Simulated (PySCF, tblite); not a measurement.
**PhCHFCH2CH3: geometry, infrared bands, NMR shifts and electronic excitations, part 1 of 2**

What infrared bands, NMR shifts and electronic excitations should PhCHFCH2CH3 (`CC[C@H](F)c1ccccc1`) show?

Computed with tblite 0.8.0 and PySCF 2.14.0, with density-fitted response routines of our own, on a single molecule in the gas phase. Atoms are numbered from 0 throughout.

**Experimental background.**

G. Saielli, R. Bini, A. Bagno, Computational 19F NMR. 2. Organic compounds, RSC Adv. 2014, ESI (exp. from Berger-Braun-Kalinowski 1994 and Everett 1995) reports: 19F shift of F3 against CFCl3 (phase not stated) -176 ppm.

The runs below are set against these values where they give the same quantity.

**1. The molecule as given**

21 atoms, charge 0, multiplicity 1; geometry from: force field or distance geometry start.

Bonds of the start (Å): C0–C1 1.52, C1–C2 1.51, C2–F3 1.38, C2–C4 1.52, C4–C5 1.40, C5–C6 1.39, C6–C7 1.39, C7–C8 1.39, C8–C9 1.39, C9–C4 1.40, C0–H10 1.09, C0–H11 1.10, C0–H12 1.09, C1–H13 1.10, C1–H14 1.09, C2–H15 1.09, C5–H16 1.09, C6–H17 1.10, C7–H18 1.09, C8–H19 1.09, C9–H20 1.09.

**2. Optimising the geometry with GFN2-xTB**

Job settings and geometry (Å):

```
{"job": {"kind": "relax", "xc": "GFN2-xTB", "basis": "xTB"}, "charge": 0, "multiplicity": 1}
C      2.471900     0.583300     0.462200
C      2.058900    -0.793400    -0.042000
C      0.916500    -0.774200    -1.034000
F      1.311000    -0.022300    -2.123100
C     -0.400700    -0.287900    -0.441600
C     -1.089600    -1.053000     0.503900
C     -2.288800    -0.596600     1.043600
C     -2.817500     0.625200     0.642300
C     -2.150600     1.385200    -0.312200
C     -0.955200     0.936200    -0.850700
H      2.717200     1.243400    -0.373900
H      1.654700     1.050900     1.039600
H      3.333800     0.513600     1.126100
H      1.823500    -1.434500     0.823600
H      2.933800    -1.233100    -0.523200
H      0.742400    -1.783900    -1.408100
H     -0.684200    -2.006000     0.838500
H     -2.814000    -1.205200     1.787400
H     -3.762600     0.975500     1.064600
H     -2.566900     2.340900    -0.629400
H     -0.442700     1.552900    -1.594100
```

Run with:

```bash
$ OMP_NUM_THREADS=1 python probes_run.py task.json out
```

The driver reads the jobs from task.json and runs them one after another.

What it wrote:

```text
step      E/eV     max force
  0    -805.49260    1.071
  1    -805.53226    0.292
  2    -805.54694    0.282
  3    -805.55408    0.219
  4    -805.55747    0.134
  5    -805.55947    0.095
  6    -805.56085    0.089
  7    -805.56217    0.077
  8    -805.56321    0.064
  9    -805.56392    0.060
 10    -805.56450    0.059
 11    -805.56511    0.063
 12    -805.56569    0.058
 13    -805.56617    0.055
 14    -805.56662    0.053
 15    -805.56716    0.076
 16    -805.56787    0.088
 17    -805.56863    0.080
 18    -805.56924    0.063
 19    -805.56968    0.056
 20    -805.57003    0.053
 21    -805.57036    0.047
 22    -805.57068    0.044
 23    -805.57100    0.043
 24    -805.57133    0.045
 25    -805.57164    0.044
 26    -805.57189    0.042
 27    -805.57209    0.030
 28    -805.57232    0.033
 29    -805.57261    0.036
 30    -805.57295    0.037
 31    -805.57330    0.040
 32    -805.57368    0.047
 33    -805.57413    0.058
 34    -805.57471    0.058
 35    -805.57541    0.063
 36    -805.57609    0.076
 37    -805.57667    0.071
 38    -805.57719    0.052
 39    -805.57770    0.053
 40    -805.57816    0.045
 41    -805.57850    0.038
 42    -805.57873    0.036
 43    -805.57890    0.030
 44    -805.57906    0.025
 45    -805.57922    0.026
 46    -805.57935    0.026
 47    -805.57945    0.024
 48    -805.57953    0.021
 49    -805.57960    0.021
 50    -805.57966    0.016
 51    -805.57971    0.017
 52    -805.57976    0.015
 53    -805.57981    0.018
 54    -805.57987    0.018
 55    -805.57992    0.016
 56    -805.57996    0.014
 57    -805.57999    0.013
 58    -805.58002    0.019
 59    -805.58006    0.018
 60    -805.58010    0.015
 61    -805.58012    0.012
 62    -805.58014    0.013
 63    -805.58016    0.014
 64    -805.58019    0.013
 65    -805.58022    0.013
 66    -805.58026    0.014
 67    -805.58031    0.018
 68    -805.58038    0.018
 69    -805.58045    0.018
 70    -805.58053    0.019
 71    -805.58062    0.024
 72    -805.58073    0.028
 73    -805.58082    0.021
 74    -805.58087    0.011
 75    -805.58089    0.009
```

Step by step: (not every step is listed)

| step | energy from step 0 (eV) | largest force (eV/Å) |
| --- | --- | --- |
| 0 | 0.0000 | 1.0714 |
| 1 | -0.0397 | 0.2924 |
| 2 | -0.0543 | 0.2823 |
| 3 | -0.0615 | 0.2191 |
| 4 | -0.0649 | 0.1343 |
| 5 | -0.0669 | 0.0951 |
| 6 | -0.0682 | 0.0888 |
| 7 | -0.0696 | 0.0770 |
| 8 | -0.0706 | 0.0639 |
| 14 | -0.0740 | 0.0531 |
| 20 | -0.0774 | 0.0526 |
| 26 | -0.0793 | 0.0418 |
| 32 | -0.0811 | 0.0474 |
| 38 | -0.0846 | 0.0522 |
| 44 | -0.0865 | 0.0251 |
| 50 | -0.0871 | 0.0165 |
| 56 | -0.0874 | 0.0137 |
| 62 | -0.0875 | 0.0127 |
| 68 | -0.0878 | 0.0179 |
| 70 | -0.0879 | 0.0187 |
| 71 | -0.0880 | 0.0244 |
| 72 | -0.0881 | 0.0277 |
| 73 | -0.0882 | 0.0213 |
| 74 | -0.0883 | 0.0109 |
| 75 | -0.0883 | 0.0093 |

Distances of close pairs at the start and the end, largest changes first:

| bond | before (Å) | after (Å) | change (Å) |
| --- | --- | --- | --- |
| C1–C2 | 1.513 | 1.534 | +0.021 |
| C2–C4 | 1.524 | 1.506 | -0.018 |
| C4–C9 | 1.405 | 1.388 | -0.017 |
| C0–H11 | 1.104 | 1.088 | -0.017 |
| C6–H17 | 1.095 | 1.080 | -0.015 |
| C9–H20 | 1.093 | 1.079 | -0.014 |
| C7–H18 | 1.093 | 1.080 | -0.013 |
| C1–H13 | 1.103 | 1.091 | -0.012 |

The next job starts from the end point, and lists it.

**3. Infrared spectrum with GFN2-xTB**

Job settings and geometry (Å):

```
{"job": {"kind": "ir", "xc": "GFN2-xTB", "basis": "xTB"}, "charge": 0, "multiplicity": 1}
C      2.296186     0.641251     0.464394
C      2.063875    -0.779829    -0.034730
C      0.905122    -0.861309    -1.036275
F      1.260039    -0.168268    -2.179654
C     -0.380052    -0.320484    -0.466310
C     -1.084132    -1.083851     0.457265
C     -2.247145    -0.596399     1.023879
C     -2.720677     0.656471     0.669824
C     -2.026574     1.416895    -0.254494
C     -0.859911     0.932298    -0.820547
H      2.472806     1.309509    -0.374931
H      1.430722     1.000558     1.016806
H      3.163260     0.670644     1.119654
H      1.835820    -1.440854     0.802582
H      2.965050    -1.148370    -0.529466
H      0.766910    -1.903603    -1.358766
H     -0.717968    -2.063552     0.730359
H     -2.787990    -1.197127     1.740255
H     -3.630270     1.035857     1.111659
H     -2.392607     2.392931    -0.537184
H     -0.321383     1.524175    -1.544793
```

What it wrote:

```text
mode    cm-1     km/mol
  1      41.9      0.72
  2      78.4      0.49
  3     119.3      0.65
  4     199.0      2.93
  5     218.5      1.34
  6     238.9      1.08
  7     308.8      3.07
  8     370.0      0.03
  9     384.5      1.54
 10     467.1      0.96
 11     517.2      5.94
 12     589.1      0.07
 13     631.9      6.25
 14     674.8      8.37
 15     752.9     21.80
 16     795.8      1.12
 17     826.1      5.35
 18     879.9      0.08
 19     903.9      0.89
 20     922.5     10.72
 21     930.1      0.05
 22     933.4      0.15
 23     983.1     30.96
 24     992.5     26.32
 25    1068.3      6.71
 26    1085.4      1.10
 27    1106.7      9.67
 28    1116.1      8.73
 29    1132.2     11.37
 30    1182.7      0.12
 31    1199.1      0.33
 32    1215.8      1.37
 33    1241.3      0.65
 34    1263.1      1.46
 35    1285.2      4.73
 36    1307.6     11.00
 37    1327.6      2.25
 38    1337.5      5.27
 39    1414.0      3.37
 40    1439.5      0.56
 41    1468.4      1.24
 42    1478.8      1.20
 43    1498.1      2.91
 44    1501.6      4.33
 45    1593.6      0.13
 46    1605.2      2.98
 47    2882.5     44.29
 48    2982.5     31.95
 49    2995.1     24.14
 50    3037.5     44.42
 51    3041.4     33.92
 52    3047.1     15.95
 53    3069.7     17.58
 54    3076.8      4.47
 55    3083.7     64.88
 56    3092.4     59.05
 57    3101.8     18.96
```

The strongest bands and the atoms that carry them (share of the mass-weighted mode):

| cm⁻¹ | km/mol | atoms |
| --- | --- | --- |
| 983 | 31.0 | C2 17 %, C9 13 %, H12 12 %, F3 11 % |
| 992 | 26.3 | C5 19 %, C9 18 %, C2 13 % |
| 2882 | 44.3 | H15 93 % |
| 2982 | 31.9 | H14 79 %, H13 11 % |
| 3038 | 44.4 | H11 77 %, H12 13 % |
| 3041 | 33.9 | H12 73 %, H11 12 % |
| 3084 | 64.9 | H19 40 %, H17 35 % |
| 3092 | 59.0 | H18 40 %, H17 31 %, H19 11 % |

**4. Relaxing the molecule at PBE0-D3(BJ)/def2-SVP**

Same as in step 3 but for these lines:

```diff
@@ -1,2 +1,2 @@
-{"job": {"kind": "ir", "xc": "GFN2-xTB", "basis": "xTB"}, "charge": 0, "multiplicity": 1}
+{"job": {"xc": "PBE0", "basis": "def2-SVP", "d3": "d3bj", "grid": 1, "kind": "geom"}, "charge": 0, "multiplicity": 1}
 C      2.296186     0.641251     0.464394
```

What it wrote:

```text
step   0  E = -448.60476248  max force = 0.012211
step   1  E = -448.60696090  max force = 0.001885
step   2  E = -448.60700069  max force = 0.001353
step   3  E = -448.60701613  max force = 0.000678
step   4  E = -448.60702601  max force = 0.000196
optimisation converged
```

Wall time 2.3 min (1 thread of Intel Xeon Platinum 8259CL at 2.50GHz, shared host); peak memory 0.9 GiB.

Step by step:

| step | energy from step 0 (eV) | largest force component (eV/Å) |
| --- | --- | --- |
| 0 | 0.0000 | 0.6279 |
| 1 | -0.0598 | 0.0969 |
| 2 | -0.0609 | 0.0696 |
| 3 | -0.0613 | 0.0349 |
| 4 | -0.0616 | 0.0101 |

Close pairs (by a distance rule), those that changed most:

| bond | before (Å) | after (Å) | change (Å) |
| --- | --- | --- | --- |
| C5–H16 | 1.081 | 1.094 | +0.013 |
| C0–H11 | 1.088 | 1.101 | +0.013 |
| C8–H19 | 1.080 | 1.093 | +0.013 |
| C6–H17 | 1.080 | 1.093 | +0.013 |
| C0–H10 | 1.087 | 1.100 | +0.013 |
| C0–H12 | 1.087 | 1.100 | +0.013 |
| C7–H18 | 1.080 | 1.092 | +0.012 |
| C9–H20 | 1.079 | 1.091 | +0.012 |

The end geometry stands in the next job.

| at the end point | value |
| --- | --- |
| point group (found at 0.08 Å tolerance) | C1 |
| rotational constants (GHz, main isotopes) | 2.453, 0.897, 0.827 |
| dipole moment (D) | 1.53 |

(Continued in part 2 of 2.)
